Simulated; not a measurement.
# InGa3N4: a line through an energy map

Aim: follow the energy of InGa₃N₄ (P3m1, No. 156; 8 atoms in the cell) along one coordinate, amplitude of mode 21 (529 cm⁻¹), with the other held at amplitude of mode 10 (192 cm⁻¹) = −0.094 Å.

Computed with an electronic-structure code (DFT PBE, scalar-relativistic, plane waves, PAW, unless a step's input says otherwise).

1 further run of the same task is left out (set aside as unsound or not needed).

### 1 Starting point

It takes space group P3m1 (No. 156, trigonal). The conventional cell has a = 3.303 Å, b = 3.303 Å, c = 10.831 Å, α = 90.00°, β = 90.00°, γ = 120.00°. Around In (site symmetry 3m) lie 4 N at 2.10 to 2.20 Å. Ga (site symmetry 3m) is surrounded by 4 N at 1.95 to 2.01 Å. Ga (site symmetry 3m) is surrounded by 4 N at 1.97 to 2.01 Å. Around N (site symmetry 3m) lie 1 Ga at 1.95 Å and 3 In at 2.10 Å. N (site symmetry 3m) is surrounded by 4 Ga at 1.97 to 2.01 Å. Around N (site symmetry 3m) lie 3 Ga at 2.01 Å and 1 In at 2.20 Å.

Coordinates:

```cif
data_structure
_symmetry_space_group_name_H-M 'P 1'
_symmetry_Int_Tables_number 1
_cell_length_a 3.3033
_cell_length_b 3.3033
_cell_length_c 10.8306
_cell_angle_alpha 90.000
_cell_angle_beta 90.000
_cell_angle_gamma 120.000
_cell_volume 102.35
loop_
_atom_site_label
_atom_site_type_symbol
_atom_site_fract_x
_atom_site_fract_y
_atom_site_fract_z
_atom_site_occupancy
In1 In 0.00000 0.00000 0.99830 1
Ga1 Ga 0.66667 0.33333 0.25919 1
Ga2 Ga 0.66667 0.33333 0.73804 1
Ga3 Ga 0.00000 0.00000 0.49849 1
N1 N 0.66667 0.33333 0.07958 1
N2 N 0.66667 0.33333 0.55609 1
N3 N 0.00000 0.00000 0.31662 1
N4 N 0.00000 0.00000 0.79549 1
```

It goes back to an entry of the Materials Project, which need not be the stable form.

This cell was relaxed beforehand with the same method: volume 12.79 Å³/atom, gap on the mesh 0.59 eV.

### 2 Plan of the line

The energy is mapped over two normal modes frozen in (zone-centre modes of the cell shown).

- amplitude of mode 10 (192 cm⁻¹), largest displacement: 5 values from −0.094 to 0.094 Å
- amplitude of mode 21 (529 cm⁻¹), largest displacement: 5 values from −0.122 to 0.122 Å

Nothing else is relaxed (the cell and all other modes fixed). Energies count from the relaxed high-symmetry cell. Points are written as (first, second).

The modes come from a phonon run on the reference cell, made beforehand.

The patterns, per unit of each coordinate (Å):

```
atom     x1     y1      z1     x2      y2     z2
 In1  0.000  0.000   0.967  0.000  -0.110  0.000
 Ga2  0.000  0.000  -0.102  0.000  -0.002  0.000
 Ga3  0.000  0.000  -0.350  0.000   0.007  0.000
 Ga4  0.000  0.000  -1.000  0.000  -0.002  0.000
  N5  0.000  0.000   0.355  0.000   1.000  0.000
  N6  0.000  0.000  -0.706  0.000   0.011  0.000
  N7  0.000  0.000  -0.635  0.000  -0.074  0.000
  N8  0.000  0.000   0.285  0.000  -0.049  0.000
```

### 3 Grid point (−0.094 Å, −0.122 Å)

The input, input.yaml:

```yaml
crystal:
  lattice:
    - [3.3033186128, 0.0, 0.0]
    - [-1.6516593064, 2.8607578355, 0.0]
    - [0.0, 0.0, 10.8305851611]
  atoms:
    - { symbol: In, position: [0.0023503814, 0.0047007627, 0.9899062733] }
    - { symbol: Ga, position: [0.6667135838, 0.3334271676, 0.2600746483] }
    - { symbol: Ga, position: [0.6665205654, 0.3330411307, 0.7410753211] }
    - { symbol: Ga, position: [3.41071e-05, 6.82143e-05, 0.5071711575] }
    - { symbol: "N", position: [0.6453436455, 0.2906872909, 0.0765005063] }
    - { symbol: "N", position: [0.6664273245, 0.332854649, 0.5622175905] }
    - { symbol: "N", position: [0.0015716338, 0.0031432675, 0.3221350242] }
    - { symbol: "N", position: [0.0010481494, 0.0020962988, 0.7930089368] }
basis:
  ecutwfc: 520.0
kpoints:
  mp_grid: { grid: [12, 12, 4] }
hamiltonian:
  xc: pbe
scf:
  occupations: { method: gaussian, width: 0.05 }
output:
  forces: true
  stress: true
  eigenvalues: true
```

Started as:

```
dft run input.yaml --threads 2 --pin off --max-ram 4096MiB --backend cpu --events-out ev --progress --plain --runs-dir out
```

What it wrote (excerpt; [...] marks lines left out):

```text
Warning: RAYON_NUM_THREADS=2 ignored (pool sized by the plan → 2); use --threads N
[...]
Pseudopotentials: kind: paw
Pseudopotential: In, paw, valence charge 13, recommended cutoff 420 eV (normal), In.paw
Pseudopotential: Ga, paw, valence charge 13, recommended cutoff 420 eV (normal), Ga.paw
Pseudopotential: N, paw, valence charge 5, recommended cutoff 420 eV (normal), N.paw
Functional definition: PBE
[...]
Crystal: 8 atoms, lattice volume = 102.349 Å³
Basis set: ecut = 520 eV, 2765 PW (Γ), exchange–correlation on 50×50×162 points (8 copies of the dense FFT grid, shifted against one another)
Bands: 44, of which v1, the nominal top of the filled ones, is band 36 counted from 1 (35 counted from 0)
Symmetry: 2 space group operations
Space group: Cm (ITA 8), of the structure as read, at distance tolerance 4.7e-5 Å
k-points: 164 of 576 (time reversal used)
[...]
SCF iter   1: F=—  HF=-18484.730741 eV  |F-HF|=—  |Δ(HF+E_count)|=         —  Δρ=2.12e-3  dr2=4.44e-3  ethr=1.77e-3  ⟨swp⟩=6.5  Hψ=27622  notcnv=0  defer=10
[...]
SCF iter   7: F=-18484.731071 eV  HF=-18484.731071 eV  |F-HF|=1.28e-9  |Δ(HF+E_count)|=   1.10e-7  Δρ=7.95e-6  dr2=6.14e-8  ethr=1.39e-10  ⟨swp⟩=9.3  Hψ=30829  notcnv=0
[...]
SCF converged after 7 iterations
Free energy (F): -18484.731071 eV
[...]
E sigma→0 (E₀):  -18484.731070 eV
Entropy (-TS):   -0.000000 eV (-0.000 meV/atom)
Fermi energy:    9.912367 eV
[...]
--- Forces (eV/Å), atoms counted from 1 ---
  atom   1  In     0.00000000    -1.08659723     1.31282803
  atom   2  Ga     0.00000000    -0.04387585    -0.04613759
  atom   3  Ga     0.00000000     0.06633246    -0.26973265
  atom   4  Ga     0.00000000    -0.01193492    -0.84225320
  atom   5  N      0.00000000     1.25239729     0.23620193
  atom   6  N      0.00000000     0.02173328    -0.18248068
  atom   7  N      0.00000000    -0.10938814    -0.15132320
  atom   8  N      0.00000000    -0.08868676    -0.05707204
[...]
--- Stress (GPa, compression-positive) ---
        2.195318       0.000000       0.000000
        0.000000      -2.501180       1.091493
        0.000000       1.091494       0.765176
  P = ⅓ Tr σ = 0.1531 GPa (1.531 kbar)
--- Band table (eV; the first three rows and the last of 164) ---
[...]
```

Run time: 45 s. Hardware: 2 threads of Arm Neoverse V1, shared host; peak memory 0.9 GiB.

That is 214 meV from the zero.

### 4 The run at (−0.094 Å, −0.061 Å)

The input, input.yaml:

```yaml
crystal:
  lattice:
    - [3.3033186128, 0.0, 0.0]
    - [-1.6516593064, 2.8607578355, 0.0]
    - [0.0, 0.0, 10.8305851611]
  atoms:
    - { symbol: In, position: [0.0011751907, 0.0023503814, 0.9899062733] }
    - { symbol: Ga, position: [0.6666901252, 0.3333802505, 0.2600746483] }
    - { symbol: Ga, position: [0.666593616, 0.333187232, 0.7410753211] }
    - { symbol: Ga, position: [1.70536e-05, 3.41071e-05, 0.5071711575] }
    - { symbol: "N", position: [0.6560051561, 0.3120103121, 0.0765005063] }
    - { symbol: "N", position: [0.6665469956, 0.3330939912, 0.5622175905] }
    - { symbol: "N", position: [0.0007858169, 0.0015716338, 0.3221350242] }
    - { symbol: "N", position: [0.0005240747, 0.0010481494, 0.7930089368] }
basis:
  ecutwfc: 520.0
kpoints:
  mp_grid: { grid: [12, 12, 4] }
hamiltonian:
  xc: pbe
scf:
  occupations: { method: gaussian, width: 0.05 }
output:
  forces: true
  stress: true
  eigenvalues: true
  write_density: true
  write_potential: true
  elf: true
  volumetric_format: npy
```

Started as:

```
dft run input.yaml --threads 2 --pin off --max-ram 4096MiB --backend cpu --events-out ev --progress --plain --runs-dir out
```

What it wrote (excerpt; [...] marks lines left out):

```text
Warning: RAYON_NUM_THREADS=2 ignored (pool sized by the plan → 2); use --threads N
[...]
[... 5 set-up lines as earlier in the session ...]
[...]
Crystal: 8 atoms, lattice volume = 102.349 Å³
Basis set: ecut = 520 eV, 2765 PW (Γ), exchange–correlation on 50×50×162 points (8 copies of the dense FFT grid, shifted against one another)
Bands: 44, of which v1, the nominal top of the filled ones, is band 36 counted from 1 (35 counted from 0)
[... 2 set-up lines as earlier in the session ...]
k-points: 164 of 576 (time reversal used)
[...]
SCF converged after 7 iterations
Free energy (F): -18484.797681 eV
[...]
E sigma→0 (E₀):  -18484.797681 eV
Entropy (-TS):   -0.000000 eV (-0.000 meV/atom)
Fermi energy:    9.892000 eV
[...]
--- Forces (eV/Å), atoms counted from 1 ---
  atom   1  In     0.00000000    -0.61411413     1.47098139
  atom   2  Ga     0.00000000    -0.02168352    -0.02429832
  atom   3  Ga     0.00000000     0.03358814    -0.27127530
  atom   4  Ga     0.00000000    -0.00617773    -0.84495239
  atom   5  N      0.00000000     0.69892427     0.05573732
  atom   6  N      0.00000000     0.01077292    -0.18041108
  atom   7  N      0.00000000    -0.05620717    -0.15120451
  atom   8  N      0.00000000    -0.04511274    -0.05454394
[...]
--- Stress (GPa, compression-positive) ---
        0.772808       0.000000       0.000000
        0.000000      -1.628314       0.643911
        0.000000       0.643911       0.582249
  P = ⅓ Tr σ = -0.0911 GPa (-0.911 kbar)
--- Band table (eV; the first three rows and the last of 164) ---
[...]
```

Run time: 71 s. Hardware: 2 threads of Arm Neoverse V1, shared host; peak memory 0.89 GiB.

Axes a, b and c in the maps are those of this run's conventional cell (a, b, c = 5.722, 3.303, 10.831 Å).

Density in a lattice plane of the grid's cell (edges 5.72 and 10.83 Å, at 0.000 of the third edge), which holds In and Ga and N.

Ten even steps from ' ' (0.03 e/Å³) to '@' (48.81 e/Å³):
```
..                      
                        
                        
                        
              ..@@..    
                ..      
                        
                        
..                      
@@..                  ..
                        
                        
                        
                ..      
              ..@@..    
                        
                        
                        
                        
::..                  ..
```
Columns run along the first of these edges and rows up along the second, over one cell in 12 and 20 even steps from the bottom left corner. Atoms in the plane (fractional): In at (0.00, 0.99), Ga at (0.67, 0.26), Ga at (0.67, 0.74), Ga at (0.00, 0.51), N at (0.66, 0.08), N at (0.67, 0.56), N at (0.00, 0.32), N at (0.00, 0.79).

ELF in the same plane.

Ten even steps from '0' (0.00) to '9' (0.83):
```
023101122221
222000000022
995000111259
087100121278
896101202049
652000220125
000000356520
211001697962
012001781961
302101599930
122000123212
873000000037
587100122279
387101210169
884101202038
210000221211
000000588730
211002884961
221102884932
003101478620
```
Columns run along the first of these edges and rows up along the second, over one cell in 12 and 20 even steps from the bottom left corner. Atoms in the plane (fractional): In at (0.00, 0.99), Ga at (0.67, 0.26), Ga at (0.67, 0.74), Ga at (0.00, 0.51), N at (0.66, 0.08), N at (0.67, 0.56), N at (0.00, 0.32), N at (0.00, 0.79).

Both are smooth fields of the valence electrons: close to the nuclei they are not physical.

Maxima of ELF outside the ion cores: 0.86 on the N–Ga line, 0.7 Å from N; 0.85 in the shell around N, 0.6 Å from N; 0.84 on the N–In line, 0.7 Å from N.

That is 147 meV from the zero.

### 5 Point (−0.094 Å, 0.000 Å)

The input, input.yaml:

```yaml
crystal:
  lattice:
    - [3.3033186128, 0.0, 0.0]
    - [-1.6516593064, 2.8607578355, 0.0]
    - [0.0, 0.0, 10.8305851611]
  atoms:
    - { symbol: In, position: [0.0, 0.0, 0.9899062733] }
    - { symbol: Ga, position: [0.6666666667, 0.3333333333, 0.2600746483] }
    - { symbol: Ga, position: [0.6666666667, 0.3333333333, 0.7410753211] }
    - { symbol: Ga, position: [0.0, 0.0, 0.5071711575] }
    - { symbol: "N", position: [0.6666666667, 0.3333333333, 0.0765005063] }
    - { symbol: "N", position: [0.6666666667, 0.3333333333, 0.5622175905] }
    - { symbol: "N", position: [0.0, 0.0, 0.3221350242] }
    - { symbol: "N", position: [0.0, 0.0, 0.7930089368] }
basis:
  ecutwfc: 520.0
kpoints:
  mp_grid: { grid: [12, 12, 4] }
hamiltonian:
  xc: pbe
scf:
  occupations: { method: gaussian, width: 0.05 }
output:
  forces: true
  stress: true
  eigenvalues: true
```

Started as:

```
dft run input.yaml --threads 2 --pin off --max-ram 4096MiB --backend cpu --events-out ev --progress --plain --runs-dir out
```

What it wrote (excerpt; [...] marks lines left out):

```text
Warning: RAYON_NUM_THREADS=2 ignored (pool sized by the plan → 2); use --threads N
[...]
[... 5 set-up lines as earlier in the session ...]
[...]
Crystal: 8 atoms, lattice volume = 102.349 Å³
Basis set: ecut = 520 eV, 2765 PW (Γ), exchange–correlation on 50×50×162 points (8 copies of the dense FFT grid, shifted against one another)
Bands: 44, of which v1, the nominal top of the filled ones, is band 36 counted from 1 (35 counted from 0)
Symmetry: 6 space group operations
Space group: P3m1 (ITA 156), of the structure as read, at distance tolerance 4.7e-5 Å
k-points: 69 of 576 (time reversal used)
[...]
SCF iter   7: F=-18484.822146 eV  HF=-18484.822146 eV  |F-HF|=9.79e-10  |Δ(HF+E_count)|=   1.15e-7  Δρ=8.09e-6  dr2=6.41e-8  ethr=1.39e-10  ⟨swp⟩=9.3  Hψ=13070  notcnv=0
[...]
SCF converged after 7 iterations
Free energy (F): -18484.822146 eV
[...]
E sigma→0 (E₀):  -18484.822146 eV
Fermi energy:    9.872032 eV
[...]
--- Forces (eV/Å), atoms counted from 1 ---
  atom   1  In     0.00000000     0.00000000     1.52978091
  atom   2  Ga     0.00000000    -0.00000000    -0.01673854
  atom   3  Ga     0.00000000    -0.00000000    -0.27178433
  atom   4  Ga     0.00000000     0.00000000    -0.84584695
  atom   5  N     -0.00000000     0.00000000    -0.01065354
  atom   6  N      0.00000000    -0.00000000    -0.17974247
  atom   7  N      0.00000000     0.00000000    -0.15123715
  atom   8  N      0.00000000     0.00000000    -0.05374509
[...]
--- Stress (GPa, compression-positive) ---
       -0.527936       0.000000       0.000000
        0.000000      -0.527936      -0.000000
        0.000000      -0.000000       0.513122
  P = ⅓ Tr σ = -0.1809 GPa (-1.809 kbar)
--- Band table (eV; the first three rows and the last of 69) ---
[...]
```

It took 19 s on 2 threads of Arm Neoverse V1, shared host; peak memory 0.58 GiB.

That is 123 meV from the zero.

### 6 Changed: xc_grid 4, occupations.width 0.2

Changes to input.yaml since step 5:

```diff
@@ -16,2 +16,3 @@
   ecutwfc: 520.0
+  xc_grid: 4
 kpoints:
@@ -21,6 +22,6 @@
 scf:
-  occupations: { method: gaussian, width: 0.05 }
+  occupations: { method: gaussian, width: 0.2 }
 output:
   forces: true
+  eigenvalues: true
   stress: true
-  eigenvalues: true
```

Started as:

```
dft run input.yaml --threads 2 --pin off --max-ram 4096MiB --backend cpu --events-out ev --progress --plain --runs-dir out
```

What it wrote (excerpt; [...] marks lines left out):

```text
Warning: RAYON_NUM_THREADS=2 ignored (pool sized by the plan → 2); use --threads N
[...]
[... 5 set-up lines as earlier in the session ...]
[...]
Crystal: 8 atoms, lattice volume = 102.349 Å³
Basis set: ecut = 520 eV, 2765 PW (Γ), exchange–correlation on 100×100×324 points (64 copies of the dense FFT grid, shifted against one another)
Bands: 44, of which v1, the nominal top of the filled ones, is band 36 counted from 1 (35 counted from 0)
[... 2 set-up lines as earlier in the session ...]
k-points: 69 of 576 (time reversal used)
[...]
SCF converged after 7 iterations
Free energy (F): -18484.822356 eV
[...]
E sigma→0 (E₀):  -18484.822031 eV
Entropy (-TS):   -0.000649 eV (-0.081 meV/atom)
Fermi energy:    9.978477 eV
[...]
--- Forces (eV/Å), atoms counted from 1 ---
  atom   1  In     0.00000000     0.00000000     1.52473617
  atom   2  Ga     0.00000000    -0.00000000    -0.01375520
  atom   3  Ga     0.00000000    -0.00000000    -0.27191718
  atom   4  Ga     0.00000000     0.00000000    -0.84399337
  atom   5  N      0.00000000     0.00000000    -0.00902166
  atom   6  N      0.00000000    -0.00000000    -0.18065991
  atom   7  N      0.00000000     0.00000000    -0.15326390
  atom   8  N      0.00000000     0.00000000    -0.05208600
[...]
--- Stress (GPa, compression-positive) ---
       -0.522090       0.000000       0.000000
        0.000000      -0.522090      -0.000000
        0.000000      -0.000000       0.530669
  P = ⅓ Tr σ = -0.1712 GPa (-1.712 kbar)
--- Band table (eV; the first three rows and the last of 69) ---
[...]
```

Run time: 20 s. Hardware: 2 threads of Arm Neoverse V1, shared host; peak memory 0.66 GiB.

```
    run     ending       energy change  pressure (GPa)  gap (eV)  force (eV/Å)  cycles  time
 step 5  converged                   0            -0.2      0.32          1.53       7  19 s
variant  converged  0.0 meV/atom (σ→0)            -0.2      0.32          1.52       7  20 s
```

Changing the numerical grids and smearing leaves the energy as it was (0.0 meV/atom).

[end of part 1 of 2]
